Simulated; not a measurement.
**Ti: the γ surface of a lattice plane**

A grid of runs gives the map.

Method: DFT LDA, scalar-relativistic, plane waves, PAW.

1 further run of the same task is left out (it didn't finish). Runs told in other sessions of the task aren't counted.

## 1. Starting point

The structure is cubic, space group Im-3m (No. 229). Conventional cell: a = 3.282 Å, b = 3.282 Å, c = 3.282 Å, α = 90.00°, β = 90.00°, γ = 90.00°. Around Ti (site symmetry m-3m) lie 8 Ti at 2.84 Å.

Coordinates:

```cif
data_structure
_symmetry_space_group_name_H-M 'P 1'
_symmetry_Int_Tables_number 1
_cell_length_a 2.8423
_cell_length_b 2.8423
_cell_length_c 2.8423
_cell_angle_alpha 109.471
_cell_angle_beta 109.471
_cell_angle_gamma 109.471
_cell_volume 17.68
loop_
_atom_site_label
_atom_site_type_symbol
_atom_site_fract_x
_atom_site_fract_y
_atom_site_fract_z
_atom_site_occupancy
Ti1 Ti 0.00000 0.00000 0.00000 1
```

The structure comes from the Crystallography Open Database.

## 2. A first look at the start

The input, input.yaml:

```yaml
crystal:
  lattice:
    - [-1.641, 1.641, 1.641]
    - [1.641, -1.641, 1.641]
    - [1.641, 1.641, -1.641]
  atoms:
    - { symbol: Ti, position: [0.0, 0.0, 0.0] }
basis:
  ecutwfc: 520.0
kpoints:
  mp_grid: { grid: [8, 8, 8] }
hamiltonian:
  xc: lda
  pseudopotentials: { kind: paw, paw: { folder: soft_1 } }
scf:
  occupations: { method: gaussian, width: 0.1 }
output:
  forces: true
  stress: true
  eigenvalues: true
```

Launch:

```
dft run input.yaml --threads 2 --pin off --max-ram 4096MiB --backend cpu --events-out ev --progress --plain --runs-dir out
```

The log of the run (excerpt; [...] marks lines left out):

```text
Warning: <dir> the record states the generating functional pbe (its physics header spells it `PBE`), which answers neither for hamiltonian.xc's functional nor for the lda family's — results may be inconsistent (PPs are generated against a specific XC)
Warning: RAYON_NUM_THREADS=2 ignored (pool sized by the plan → 2); use --threads N
[...]
Pseudopotentials: kind: paw
Pseudopotential: Ti, paw, valence charge 12, recommended cutoff 420 eV (normal), <dir>
Functional definition: SPW92
[...]
Crystal: 1 atoms, lattice volume = 17.676 Å³
Basis set: ecut = 520 eV, 459 PW (Γ)
Bands: 10, of which v1, the nominal top of the filled ones, is band 6 counted from 1 (5 counted from 0)
Symmetry: 48 space group operations
Space group: Im-3m (ITA 229), of the structure as read, at distance tolerance 2.6e-5 Å
k-points: 29 of 512
[...]
SCF iter   1: F=—  HF=-2450.343365 eV  |F-HF|=—  |Δ(HF+E_count)|=         —  Δρ=5.50e-2  dr2=5.69e-1  ethr=3.10e-3  ⟨swp⟩=4.5  Hψ=1552  notcnv=0
[...]
SCF iter   6: F=-2450.160771 eV  HF=-2450.160771 eV  |F-HF|=4.00e-11  |Δ(HF+E_count)|=   8.67e-9  Δρ=1.14e-6  dr2=5.48e-11  ethr=4.77e-10  ⟨swp⟩=4.2  Hψ=1246  notcnv=0
[...]
SCF converged after 6 iterations
Free energy (F): -2450.160771 eV
[...]
E sigma→0 (E₀):  -2450.155013 eV
Entropy (-TS):   -0.011516 eV (-11.516 meV/atom)
Fermi energy:    12.452298 eV
[...]
--- Forces (eV/Å), atoms counted from 1 ---
  atom   1  Ti    -0.00000000    -0.00000000    -0.00000000
[...]
--- Stress (GPa, compression-positive) ---
      -10.973284      -0.000000       0.000000
       -0.000000     -10.973284       0.000000
       -0.000000      -0.000000     -10.973284
  P = ⅓ Tr σ = -10.9733 GPa (-109.733 kbar)
--- Band table (eV; the first three rows and the last of 29) ---
  k-point 0: bands = ["-43.4883", "-19.6710", "-19.6710", "-19.6710", "6.6306", "13.3958", "13.3958", "13.3958", "15.1365", "15.1365"]
[...]
```

It took 0.82 s on 2 threads of Arm Neoverse N1, shared host; peak memory 0.25 GiB.

The probe gives pressure -11.0 GPa, largest force 0.00 eV/Å, gap on this mesh none (metal). With stress or forces this large, a rough relaxation on a coarse mesh goes ahead of the careful one.

## 3. Coarse relaxation

Edit input.yaml of step 2 so:

```diff
@@ -20 +20,6 @@
   eigenvalues: true
+relax:
+  adjacent_minimum: "off"
+  f_tol: 0.05
+  max_steps: 80
+  cell: { stress_tol: 0.5 }
```

Launch:

```
dft run input.yaml --threads 2 --pin off --max-ram 4096MiB --backend cpu --events-out ev --progress --plain --runs-dir out
```

The log of the run:

```text
Warning: <dir> the record states the generating functional pbe (its physics header spells it `PBE`), which answers neither for hamiltonian.xc's functional nor for the lda family's — results may be inconsistent (PPs are generated against a specific XC)
Warning: RAYON_NUM_THREADS=2 ignored (pool sized by the plan → 2); use --threads N
Engine: dft, aarch64-unknown-linux-gnu
[... 3 set-up lines as earlier in the session ...]
  exchange = slater_x
  correlation = pw_c
Crystal: 1 atoms, lattice volume = 17.676 Å³
Basis set: ecut = 520 eV, 459 PW (Γ)
Bands: 10, of which v1, the nominal top of the filled ones, is band 6 counted from 1 (5 counted from 0)
[... 2 set-up lines as earlier in the session ...]
k-points: 29 of 512
Non-local potential: Ti, projectors of the file, l = 0: 3, l = 1: 2, l = 2: 3, l = 3: 1
PAW form: soft (Blöchl's): semilocal exchange-correlation on the pseudo side does not see the compensation charge
PAW frozen core: Ti, regenerated for the run's functional, and the local potential with it (the file was generated under x = pbe(κ = 0.804, μ = 0.2195149727645171), c = pbe(β = 0.06672455060314922))
PAW one-centre angular grid: Ti, 590 points (default); XC on 64 Gauss nodes
Initial density: superposition of atomic densities (chi_scale 0.1, normalization cell)
Initial wavefunctions: pseudopotential atomic-orbital guess
Functional: x = slater, c = lda
SCF iter   1: F=—  HF=-2450.343365 eV  |F-HF|=—  |Δ(HF+E_count)|=         —  Δρ=5.50e-2  dr2=5.69e-1  ethr=3.10e-3  ⟨swp⟩=4.5  Hψ=1552  notcnv=0
preconditioner: auto → none  [metal: Δε(μ)=0.028 eV  Ē_g=4.397 eV  σ=0.100 eV  W_gap=0.16  n_scr=0 (ndim 8)  ℏωp=17.7 eV  f_vac=0.000  D(μ)=2.72/eV (n_scr^D=42)]
SCF iter   2: F=—  HF=-2450.181925 eV  |F-HF|=—  |Δ(HF+E_count)|=   1.61e-1  Δρ=1.89e-2  dr2=4.69e-2  ethr=3.10e-3  ⟨swp⟩=2.9  Hψ=799  notcnv=0  defer=5
SCF iter   3: F=—  HF=-2450.161815 eV  |F-HF|=—  |Δ(HF+E_count)|=   2.01e-2  Δρ=2.75e-3  dr2=9.23e-4  ethr=3.90e-4  ⟨swp⟩=2.1  Hψ=518  notcnv=0  defer=5
SCF iter   4: F=—  HF=-2450.160784 eV  |F-HF|=—  |Δ(HF+E_count)|=   1.03e-3  Δρ=4.36e-4  dr2=1.72e-5  ethr=7.69e-6  ⟨swp⟩=2.0  Hψ=451  notcnv=0  defer=5
SCF iter   5: F=—  HF=-2450.160771 eV  |F-HF|=—  |Δ(HF+E_count)|=   1.27e-5  Δρ=3.00e-5  dr2=5.73e-8  ethr=8.33e-10  ⟨swp⟩=4.4  Hψ=1614  notcnv=0
SCF iter   6: F=-2450.160771 eV  HF=-2450.160771 eV  |F-HF|=4.00e-11  |Δ(HF+E_count)|=   8.67e-9  Δρ=1.14e-6  dr2=5.48e-11  ethr=4.77e-10  ⟨swp⟩=4.2  Hψ=1246  notcnv=0
SCF 1 converged in 6 iterations: F = -2450.160771 eV  dr2 = 5.48e-11
relax step   1: F+E_penalty+E_count = -2450.16077095 eV  Δ(F+E_penalty+E_count) = +0.000e0 eV  max|allowed force component| = 0.000e0 eV/Å  Δτ_max = 0.0000 Å  P = -10.973 GPa  Ω = 17.676 Å³  (6 SCF iters, dr2 threshold 1.00e-7 eV, accepted)
Crystal: 1 atoms, lattice volume = 15.215 Å³
Basis set: ecut = 520 eV, 381 PW (Γ)
Initial density: handed on by an earlier stage of this run
Initial wavefunctions: those handed on with the density
iter 1 solved again at ethr=3.30e-5 eV; its pass at ethr=3.10e-3 eV (dr2=3.96e-3 eV) is discarded
SCF iter   1: F=—  HF=-2450.214488 eV  |F-HF|=—  |Δ(HF+E_count)|=         —  Δρ=5.13e-3  dr2=4.01e-3  ethr=3.30e-5  ⟨swp⟩=1.0  Hψ=1979  notcnv=0
preconditioner: auto → none  [metal: Δε(μ)=0.055 eV  Ē_g=4.717 eV  σ=0.100 eV  W_gap=0.28  n_scr=0 (ndim 8)  ℏωp=19.0 eV  f_vac=0.000  D(μ)=1.81/eV (n_scr^D=18)]
SCF iter   2: F=—  HF=-2450.214804 eV  |F-HF|=—  |Δ(HF+E_count)|=   3.16e-4  Δρ=2.96e-3  dr2=5.79e-4  ethr=3.30e-5  ⟨swp⟩=2.1  Hψ=512  notcnv=0
SCF iter   3: F=—  HF=-2450.215188 eV  |F-HF|=—  |Δ(HF+E_count)|=   3.84e-4  Δρ=9.93e-4  dr2=4.04e-5  ethr=4.83e-6  ⟨swp⟩=2.9  Hψ=489  notcnv=0
SCF iter   4: F=—  HF=-2450.215438 eV  |F-HF|=—  |Δ(HF+E_count)|=   2.49e-4  Δρ=8.92e-5  dr2=1.07e-6  ethr=3.36e-7  ⟨swp⟩=2.0  Hψ=351  notcnv=0
SCF iter   5: F=-2450.215438 eV  HF=-2450.215438 eV  |F-HF|=2.67e-10  |Δ(HF+E_count)|=   5.17e-9  Δρ=1.61e-6  dr2=8.40e-11  ethr=8.33e-10  ⟨swp⟩=4.9  Hψ=1327  notcnv=0
SCF 2 converged in 5 iterations: F = -2450.215438 eV  dr2 = 8.40e-11
relax step   2: F+E_penalty+E_count = -2450.21543756 eV  Δ(F+E_penalty+E_count) = -5.467e-2 eV  max|allowed force component| = 0.000e0 eV/Å  Δτ_max = 0.0000 Å  P = +5.766 GPa  Ω = 15.215 Å³  energy of the carried Pulay correction = +2.665e-4 eV  (5 SCF iters, dr2 threshold 1.00e-7 eV, accepted)
Crystal: 1 atoms, lattice volume = 15.981 Å³
Basis set: ecut = 520 eV, 429 PW (Γ)
iter 1 solved again at ethr=2.33e-6 eV; its pass at ethr=3.10e-3 eV (dr2=2.80e-4 eV) is discarded
SCF iter   1: F=—  HF=-2450.226683 eV  |F-HF|=—  |Δ(HF+E_count)|=         —  Δρ=1.42e-3  dr2=3.01e-4  ethr=2.33e-6  ⟨swp⟩=1.4  Hψ=2013  notcnv=0
preconditioner: auto → none  [metal: Δε(μ)=0.058 eV  Ē_g=4.452 eV  σ=0.100 eV  W_gap=0.31  n_scr=0 (ndim 8)  ℏωp=18.6 eV  f_vac=0.000  D(μ)=1.96/eV (n_scr^D=18)]
SCF iter   2: F=—  HF=-2450.226808 eV  |F-HF|=—  |Δ(HF+E_count)|=   1.24e-4  Δρ=9.54e-4  dr2=6.28e-5  ethr=2.33e-6  ⟨swp⟩=2.1  Hψ=431  notcnv=0
SCF iter   3: F=—  HF=-2450.226862 eV  |F-HF|=—  |Δ(HF+E_count)|=   5.44e-5  Δρ=2.55e-4  dr2=3.20e-6  ethr=5.24e-7  ⟨swp⟩=2.8  Hψ=464  notcnv=0
SCF iter   4: F=—  HF=-2450.226884 eV  |F-HF|=—  |Δ(HF+E_count)|=   2.20e-5  Δρ=7.00e-5  dr2=2.17e-7  ethr=2.67e-8  ⟨swp⟩=2.6  Hψ=424  notcnv=0
SCF iter   5: F=-2450.226885 eV  HF=-2450.226885 eV  |F-HF|=1.41e-8  |Δ(HF+E_count)|=   1.24e-6  Δρ=8.15e-6  dr2=2.94e-9  ethr=8.33e-10  ⟨swp⟩=4.9  Hψ=1288  notcnv=0
SCF 3 converged in 5 iterations: F = -2450.226885 eV  dr2 = 2.94e-9
relax step   3: F+E_penalty+E_count = -2450.22688543 eV  Δ(F+E_penalty+E_count) = -1.145e-2 eV  max|allowed force component| = 0.000e0 eV/Å  Δτ_max = 0.0000 Å  P = -0.707 GPa  Ω = 15.981 Å³  energy of the carried Pulay correction = +1.793e-4 eV  (5 SCF iters, dr2 threshold 1.00e-7 eV, accepted)
Crystal: 1 atoms, lattice volume = 15.894 Å³
iter 1 solved again at ethr=2.97e-8 eV; its pass at ethr=3.10e-3 eV (dr2=3.56e-6 eV) is discarded
SCF iter   1: F=—  HF=-2450.227097 eV  |F-HF|=—  |Δ(HF+E_count)|=         —  Δρ=1.68e-4  dr2=4.55e-6  ethr=2.97e-8  ⟨swp⟩=2.0  Hψ=1984  notcnv=0
preconditioner: auto → none  [metal: Δε(μ)=0.055 eV  Ē_g=4.487 eV  σ=0.100 eV  W_gap=0.29  n_scr=0 (ndim 8)  ℏωp=18.6 eV  f_vac=0.000  D(μ)=1.94/eV (n_scr^D=18)]
SCF iter   2: F=—  HF=-2450.227098 eV  |F-HF|=—  |Δ(HF+E_count)|=   6.98e-7  Δρ=1.04e-4  dr2=7.83e-7  ethr=2.97e-8  ⟨swp⟩=2.0  Hψ=452  notcnv=0
SCF iter   3: F=—  HF=-2450.227098 eV  |F-HF|=—  |Δ(HF+E_count)|=   4.88e-7  Δρ=3.30e-5  dr2=4.87e-8  ethr=8.33e-10  ⟨swp⟩=2.1  Hψ=1040  notcnv=0
SCF iter   4: F=-2450.227099 eV  HF=-2450.227099 eV  |F-HF|=1.86e-9  |Δ(HF+E_count)|=   3.07e-7  Δρ=3.98e-6  dr2=1.43e-9  ethr=4.06e-10  ⟨swp⟩=4.7  Hψ=1278  notcnv=0
SCF 4 converged in 4 iterations: F = -2450.227099 eV  dr2 = 1.43e-9
relax step   4: F+E_penalty+E_count = -2450.22709856 eV  Δ(F+E_penalty+E_count) = -2.131e-4 eV  max|allowed force component| = 0.000e0 eV/Å  Δτ_max = 0.0000 Å  P = -0.037 GPa  Ω = 15.894 Å³  energy of the carried Pulay correction = +1.891e-4 eV  (4 SCF iters, dr2 threshold 1.00e-7 eV, accepted)
Initial wavefunctions: pseudopotential atomic-orbital guess (no wavefunctions were taken with the density)
iter 1 solved again at ethr=1.24e-9 eV; its pass at ethr=3.10e-3 eV (dr2=1.48e-7 eV) is discarded
SCF iter   1: F=—  HF=-2450.226922 eV  |F-HF|=—  |Δ(HF+E_count)|=         —  Δρ=8.01e-5  dr2=1.02e-7  ethr=1.24e-9  ⟨swp⟩=3.0  Hψ=2433  notcnv=0
preconditioner: auto → none  [metal: Δε(μ)=0.056 eV  Ē_g=4.486 eV  σ=0.100 eV  W_gap=0.30  n_scr=0 (ndim 8)  ℏωp=18.6 eV  f_vac=0.000  D(μ)=1.94/eV (n_scr^D=18)]
SCF iter   2: F=—  HF=-2450.226922 eV  |F-HF|=—  |Δ(HF+E_count)|=   8.55e-8  Δρ=3.98e-5  dr2=2.38e-8  ethr=8.51e-10  ⟨swp⟩=1.0  Hψ=290  notcnv=0
SCF iter   3: F=-2450.226922 eV  HF=-2450.226922 eV  |F-HF|=2.86e-10  |Δ(HF+E_count)|=   3.07e-8  Δρ=2.06e-6  dr2=3.67e-10  ethr=8.33e-12  ⟨swp⟩=2.6  Hψ=994  notcnv=0
SCF 5 converged in 3 iterations: F = -2450.226922 eV  dr2 = 3.67e-10
relax step   5: F+E_penalty+E_count = -2450.22692238 eV  Δ(F+E_penalty+E_count) = +1.762e-4 eV  max|allowed force component| = 0.000e0 eV/Å  Δτ_max = 0.0000 Å  P = -0.038 GPa  Ω = 15.894 Å³  stress off target by 3.83e-2 GPa  SCF on the basis re-selected at this cell (its energy is not comparable with the rows above)  (3 SCF iters)
basis re-selected at this cell: Δ(F+E_penalty+E_count) = +1.762e-4 eV, ΔP = -0.001 GPa vs the last step (what re-selecting the basis moved, of the pressure what is left beyond the Pulay correction that the steps carried, after the strain that the cell walked since its last selection, with what the two solves' SCF thresholds leave and, on support functions, any second-order correction that the steps lacked; it is no measure of the basis error at this ecutwfc). This SCF's stress stands 3.83e-2 GPa from its target on what of the cell is left free (relax.cell.stress_tol is 5.00e-1 GPa) and its largest allowed force component is 0.00e0 eV/Å (relax.f_tol is 5.00e-2 eV/Å): within both
SCF converged after 3 iterations
Free energy (F): -2450.226922 eV
Harris-Foulkes:  -2450.226922 eV  (|F-HF|=2.86e-10)
Internal energy: -2450.217212 eV  (E = F + TS)
E sigma→0 (E₀):  -2450.222067 eV
Entropy (-TS):   -0.009711 eV (-9.711 meV/atom)
Fermi energy:    14.122791 eV
--- Per-component energies (eV) ---
  E_band       = -140.527375
  E_kinetic    = 283.606245
  E_local      = -828.885012  (includes V_loc(G=0)·N_el)
  E_nonlocal   = 65.497265
  E_hartree    = 330.487674
  E_xc         = -115.685244
  E_vxc        = -145.771968  (∫ρ·V_xc dr)
  E_paw        = -994.484075  (= ΣΔE_a)
  E_vpaw       = -175.948548  (= ΣTr[D̂ρ^β])
  E_aug_tail   = -0.000027  (compensation charges beyond the density's cutoff)
  E_ewald      = -1191.079987
  E_core_change = 0.325951  (= ΣΔE_core)
  E_smearing   = -0.009711  (= −TS)
  E_closure    = 0.000000  (closes the sum)
  Σ components = -2450.226922   (vs F -2450.226922, Δ=0.00e0)
--- Forces (eV/Å), atoms counted from 1 ---
  atom   1  Ti    -0.00000000     0.00000000    -0.00000000
  max |Σ_I F_I| component: 6.57e-32 eV/Å
--- Stress (GPa, compression-positive) ---
       -0.038271       0.000000       0.000000
        0.000000      -0.038271       0.000000
        0.000000       0.000000      -0.038271
  P = ⅓ Tr σ = -0.0383 GPa (-0.383 kbar)
--- Band table (eV; the first three rows and the last of 29) ---
  k-point 0: bands = ["-41.6209", "-17.6625", "-17.6625", "-17.6625", "8.1256", "15.1597", "15.1597", "15.1597", "17.1428", "17.1428"]
  k-point 1: bands = ["-41.5924", "-17.8036", "-17.7051", "-17.6637", "8.6913", "14.8978", "15.0561", "15.5947", "16.8854", "17.1628"]
  k-point 2: bands = ["-41.5227", "-18.1349", "-17.8066", "-17.6665", "10.1110", "14.3200", "14.6054", "16.7645", "16.8185", "17.2605"]
  k-point 28: bands = ["-41.2868", "-18.2864", "-18.2864", "-18.2864", "11.7122", "11.7122", "18.5043", "18.5043", "18.5043", "23.2757"]
--- Relaxed structure (4 steps of the walk, 4 accepted, 1 SCFs on fresh bases) ---
  F+E_penalty+E_count = -2450.22692238 eV   max|allowed force component| = 0.000e0 eV/Å   (the final SCF, on the basis selected at the relaxed cell)
  cell:  # Å, volume = 15.8939 Å³
    - [-1.5838836970411125, 1.5838836970411125, 1.5838836970411125]
    - [1.5838836970411125, -1.5838836970411125, 1.5838836970411125]
    - [1.5838836970411125, 1.5838836970411125, -1.5838836970411125]
  atoms:
    - { symbol: Ti, position: [0.0, 0.0, 0.0] }
```

Wall time 3.1 s (2 threads of Arm Neoverse N1, shared host); peak memory 0.27 GiB.

Step by step:

| step | energy from step 1 (eV/cell) | largest force component (eV/Å) | pressure (GPa) | volume (Å³) |
| --- | --- | --- | --- | --- |
| 1 | 0.0000 | 0.0000 | -10.97 | 17.68 |
| 2 | -0.0547 | 0.0000 | 5.77 | 15.21 |
| 3 | -0.0661 | 0.0000 | -0.71 | 15.98 |
| 4 | -0.0663 | 0.0000 | -0.04 | 15.89 |
| 5 | -0.0662 | 0.0000 | -0.04 | 15.89 |

Step 1 is the start. Step 5 repeats the geometry before it on a plane-wave basis chosen anew for that cell, so its energy need not be comparable with the rows above.

Lengths and angles in the start's conventional setting:

|  | before | after | change |
| --- | --- | --- | --- |
| a (Å) | 3.282 | 3.168 | -3.5 % |
| b (Å) | 3.282 | 3.168 | -3.5 % |
| c (Å) | 3.282 | 3.168 | -3.5 % |
| volume (Å³/atom) | 17.68 | 15.89 | -10.1 % |
| shortest distance (Å) | 2.842 | 2.743 | -3.5 % |
| space group (0.01 Å) | Im-3m | Im-3m | same |

The run keeps the 48 symmetry operations of the start, so it could not have lowered the symmetry.

[end of part 1 of 3]
